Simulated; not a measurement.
# Na2InGaF6 (Fm-3m): SCF with some post-processing in Python

Aim: an SCF with some post-processing, for Na2InGaF6 (Fm-3m), run from a script.

All numbers are computed with an electronic-structure code, driven from Python. Level of theory: DFT PBE, plane waves, PAW.

## Step 1: The structure

The structure is cubic, space group Fm-3m (No. 225). The conventional cell has a = 8.951 Å, b = 8.951 Å, c = 8.951 Å, α = 90.00°, β = 90.00°, γ = 90.00°. Na (site symmetry -43m) is surrounded by 12 F at 3.17 Å. In (site symmetry m-3m) is surrounded by 6 F at 2.11 Å. Ga (site symmetry m-3m) is surrounded by 6 F at 2.37 Å. Around F (site symmetry 4mm) lie 1 In at 2.11 Å and 1 Ga at 2.37 Å.

No structure file is read: the coordinates are typed or built in the script.

## Step 2: The code

Input file survey_na2ingaf6.py:

```python
# -*- coding: utf-8 -*-
"""One SCF of Na2InGaF6 and its post-processing."""

from collections import Counter
from pathlib import Path

import dft as az
import matplotlib.pyplot as plt
import numpy as np
from pymatgen.core import Structure
from scipy.ndimage import map_coordinates

config = {
    "scf_tol": 1e-05,
    "cutoff": 260,
    "functional": "PBE",
    "smearing": "Fixed",
}

cell = (
    az.Lattice.from_parameters(6.32927, 6.32927, 6.32927, alpha=60.0, beta=60.0, gamma=60.0)
    .atom("Na", (0.25, 0.25, 0.25))
    .atom("Na", (0.75, 0.75, 0.75))
    .atom("In", (0.5, 0.5, 0.5))
    .atom("Ga", (0.0, 0.0, 0.0))
    .atom("F", (0.264779, 0.264779, 0.735221))
    .atom("F", (0.264779, 0.735221, 0.735221))
    .atom("F", (0.735221, 0.735221, 0.264779))
    .atom("F", (0.264779, 0.735221, 0.264779))
    .atom("F", (0.735221, 0.264779, 0.735221))
    .atom("F", (0.735221, 0.264779, 0.264779))
)

calc = (
    cell.calculation()
    .scf(tolerance=config["scf_tol"])
    .kpoints(4)
    .basis(config["cutoff"])
    .functional(config["functional"])
    .occupations(config["smearing"])
    .compute(density=True, density_of_states={"energy_step": 0.1, "method": "smearing", "broadening_width": 0.2, "projected": True}, band_table=True, stress=True, potential_components=True)
)
session = calc.session()
planned = session.plan(threads=1)
out = planned.execute()
rep = out.report

energy = rep["free_energy_ev"]
print("Na2InGaF6: {:.6f} eV = {:.6f} Ry = {:.6f} Ha".format(energy, energy / 13.605693, energy / 27.211386))
print("Fermi level {:.4f} eV, {} k-points, {} symmetry operations".format(rep["fermi_energy_ev"], rep["n_kpoints"], rep["n_symmetry_ops"]))

final = Structure(out.lattice.cell_ang, [s.symbol for s in out.lattice.sites], [s.position_frac for s in out.lattice.sites])
# the grid holds the pseudo-density, which differs from the true one inside the cores
rho = out.density()
total = sum(channel.density_e_per_ang3 for channel in rho.channels[:2])
grid_cell = np.asarray(rho.fft_grid_basis) @ out.lattice.cell_ang
partner = min(final.get_neighbors(final[0], 5.0), key=lambda n: n.nn_distance)
line = np.linspace(final[0].coords, partner.coords, 9)
points = (line @ np.linalg.inv(grid_cell)) * rho.dims
values = map_coordinates(total, points.T, order=3, mode="grid-wrap")
print(f"from {final[0].specie} to {partner.specie}, {partner.nn_distance:.3f} A")
for t, value in zip(np.linspace(0, partner.nn_distance, 9), values):
    print(f"{t:7.3f} A  {value:9.4f} e/A^3")

dos = out.density_of_states()
energy = np.asarray(dos.energies_ev) - dos.fermi_ev
projected = out.projected_density_of_states()
fig, ax = plt.subplots(figsize=(5, 3.4))
for name in sorted({site.species for site in projected.sites}):
    curve = sum(np.sum(part.g_bin_mean_per_ev, axis=0) for site in projected.sites if site.species == name for shell in site.shells for part in shell.curves)
    ax.plot(energy, curve, label=name)
    window = (energy > -4) & (energy <= 0)
    print(f"{name}: {curve[window].sum() * (energy[1] - energy[0]):.3f} projected states in the 4 eV under E_F")
ax.set(xlim=(-8, 6), xlabel="E - E_F (eV)", ylabel="states/eV")
ax.legend()
fig.savefig("pdos.png", dpi=100)

# shortest distances, periodic images included
for index, site in enumerate(final):
    near = final.get_neighbors(site, 4.5)
    edge = 1.15 * min(n.nn_distance for n in near)
    shell = Counter((round(n.nn_distance, 2), n.specie.symbol) for n in near if n.nn_distance < edge)
    print(f"{index:2d} {site.specie.symbol:2s}", ", ".join(f"{count} {symbol} at {d:.2f}" for (d, symbol), count in sorted(shell.items())))

# band edges over the mesh points; the true edges can lie between them
levels = np.array(rep["eigenvalues_ev"])
filled = round(rep["n_electrons"] / 2)
top, bottom = levels[:, filled - 1], levels[:, filled]
print("top of band", filled, "at k =", rep["kpoints_frac"][top.argmax()], f"{top.max():.4f} eV")
print("bottom of band", filled + 1, "at k =", rep["kpoints_frac"][bottom.argmin()], f"{bottom.min():.4f} eV")
print(f"gap by band count {bottom.min() - top.max():.3f} eV, least direct gap {(bottom - top).min():.3f} eV")

# principal values and the von Mises stress of the deviator
principal = np.linalg.eigvalsh(np.array(rep["stress_gpa"]))
mises = np.sqrt(0.5 * sum((principal[i] - principal[i - 1]) ** 2 for i in range(3)))
print("principal stresses (GPa, compression positive):", np.round(principal, 3))
print(f"mean {principal.mean():.3f} GPa, von Mises {mises:.3f} GPa, PV = {principal.mean() * rep['setup']['cell_volume_ang3'] / 160.21766:.4f} eV")

folder = Path(out.write_results("parts"))
text = (folder / "v_comp_z.tsv").read_text().splitlines()
rows = np.array([line.split() for line in text if not line.startswith("#")], dtype=float)
print(text[0])
print(np.array2string(rows[:: max(len(rows) // 12, 1)], precision=3, suppress_small=True))
```

## Step 3: The calls as engine input

The package turns the script's settings into the engine's input:

```yaml
crystal:
  lattice:
    a: 6.32927
    b: 6.32927
    c: 6.32927
    alpha: 60.0
    beta: 60.0
    gamma: 60.0
  atoms:
    - { symbol: Na, position: [0.25, 0.25, 0.25] }
    - { symbol: Na, position: [0.75, 0.75, 0.75] }
    - { symbol: In, position: [0.5, 0.5, 0.5] }
    - { symbol: Ga, position: [0.0, 0.0, 0.0] }
    - { symbol: F, position: [0.264779, 0.264779, 0.735221] }
    - { symbol: F, position: [0.264779, 0.735221, 0.735221] }
    - { symbol: F, position: [0.735221, 0.735221, 0.264779] }
    - { symbol: F, position: [0.264779, 0.735221, 0.264779] }
    - { symbol: F, position: [0.735221, 0.264779, 0.735221] }
    - { symbol: F, position: [0.735221, 0.264779, 0.264779] }
basis:
  ecutwfc: 260.0
kpoints:
  mp_grid:
    grid: [4, 4, 4]
hamiltonian:
  xc: pbe
scf:
  convergence:
    dr2_threshold: 1.0e-05
  occupations:
    method: fixed
output:
  write_density: true
  write_potential_components: true
  dos:
    de: 0.1
    method:
      smearing:
        sigma: 0.2
    projected: true
  stress: true
  eigenvalues: true
```

## Step 4: Launch

Started as:

```
$ python survey_na2ingaf6.py
```

Output:

```text
DeckWarning: basis.ecutwfc = 260 eV is below the records' recommended 420 eV, and the density's cutoff is lower with it unless basis.ecutrho_ratio is high enough to keep the records' density cutoff: compare with a run at a higher cutoff
DeckWarning: output.stress: scf.convergence.dr2_threshold = 1e-5 eV is looser than the 1e-9 eV advised for a printed stress (1e-10 eV for each atom of the cell: 10). What an SCF threshold leaves in a stress goes as its square root, and in the free energy as [...]
Na2InGaF6: -17194.702253 eV = -1263.787317 Ry = -631.893659 Ha
Fermi level 3.4489 eV, 8 k-points, 48 symmetry operations
from Na to F, 3.167 A
  0.000 A    20.5224 e/A^3
  0.396 A     8.9386 e/A^3
  0.792 A     0.3477 e/A^3
  1.188 A     0.0220 e/A^3
  1.584 A     0.0186 e/A^3
  1.980 A     0.1014 e/A^3
  2.376 A     0.7067 e/A^3
  2.771 A     6.0977 e/A^3
  3.167 A    13.2124 e/A^3
F: 10.502 projected states in the 4 eV under E_F
Ga: 1.073 projected states in the 4 eV under E_F
In: 0.203 projected states in the 4 eV under E_F
Na: 0.073 projected states in the 4 eV under E_F
 0 Na 12 F at 3.17
 1 Na 12 F at 3.17
 2 In 6 F at 2.11
 3 Ga 6 F at 2.37
 4 F  1 In at 2.11, 1 Ga at 2.37
 5 F  1 In at 2.11, 1 Ga at 2.37
 6 F  1 In at 2.11, 1 Ga at 2.37
 7 F  1 In at 2.11, 1 Ga at 2.37
 8 F  1 In at 2.11, 1 Ga at 2.37
 9 F  1 In at 2.11, 1 Ga at 2.37
top of band 43 at k = [0.25, -0.5, -0.25] 3.4489 eV
bottom of band 44 at k = [0.0, 0.0, -0.5] 5.3205 eV
gap by band count 1.872 eV, least direct gap 2.307 eV
principal stresses (GPa, compression positive): [-1.167 -1.167 -1.167]
mean -1.167 GPa, von Mises 0.000 GPa, PV = -1.3062 eV
# z_ang	v_loc[eV]	v_h[eV]	v_xc[eV]
[[  0.     14.391  -9.833  -5.756]
 [  0.527  13.584  -8.87   -6.453]
 [  1.055   2.495   0.46   -8.402]
 [  1.582 -12.425  11.374  -9.902]
 [  2.11   -5.675   6.586  -9.095]
 [  2.637   5.533  -2.265  -7.184]
 [  3.165   7.509  -4.731  -6.662]
 [  3.692   5.533  -2.265  -7.184]
 [  4.22   -5.675   6.586  -9.095]
 [  4.747 -12.425  11.374  -9.902]
 [  5.274   2.495   0.46   -8.402]
 [  5.802  13.584  -8.87   -6.453]]
```

(Warnings from the package without file and line, shortened.)

Wall time 5 s (1 thread of Arm Neoverse V1, shared host); peak memory 0.49 GiB.

Lines on the test bed's own set-up are left out of the output.

A comment line of the script is reworded here; the code is as run.

## Step 5: The run's own record

From the engine's report, whether the script printed it or not:

```
                                                                  item         value
                                                     SCF cycles in all             6
                                                       k-points solved             8
                                                           plane waves          1687
                                                                 bands            53
                                                     valence electrons            86
                                                      free energy (eV)  -17194.70225
                                                      Fermi level (eV)         3.449
lowest empty less highest filled level on the mesh, by band count (eV)         1.872
                              pressure (GPa; positive when compressed)         -1.17
```

## Step 6: Density of states

From dos.tsv among the run's results, states per cell in windows of 2 eV from the Fermi level (on a coarse mesh the curve is spiky, and it ends where the bands solved end):

```
from  to  states
 -10  -8    0.01
  -8  -6    3.75
  -6  -4   22.20
  -4  -2   10.04
  -2   0    1.84
   0   2    0.27
   2   4    3.54
   4   6    6.85
   6   8    8.12
```

## Step 7: Outcome

```
                                             quantity                          value
                     top of band 43 at k (as printed)  [0.25, -0.5, -0.25] 3.4489 eV
                  bottom of band 44 at k (as printed)     [0.0, 0.0, -0.5] 5.3205 eV
mean -1.167 GPa, von Mises 0.000 GPa, PV (as printed)                     -1.3062 eV
```

In words: The run has a cutoff under the recommended one, so its numbers aren't properties of the system. Notes:
- The cutoff lies under the one recommended for these potentials.
- Under the recommended cutoff a pressure can be off by several GPa, even in sign.
- An absolute Fermi energy rests on an arbitrary zero of the periodic potential and has no direct meaning.
- Projections exist only for the shells that the potentials hold, some of them semicore, and samples at single energies can miss narrow peaks.
- The crystal has a gap of about 1.87 eV on the mesh; any density of states at or just above the Fermi level is the tail of the broadening.
- Densities and potentials on the grid are those of the valence electrons, and inside the cores they hang on the potentials used.
- This cell is a computed structure, which may not be the phase found in nature.
- Levels are Kohn-Sham eigenvalues on this mesh, without spin-orbit coupling.
- The computed bands are complete only to about 7.7 eV above the Fermi level; beyond that the density of states is undercounted.
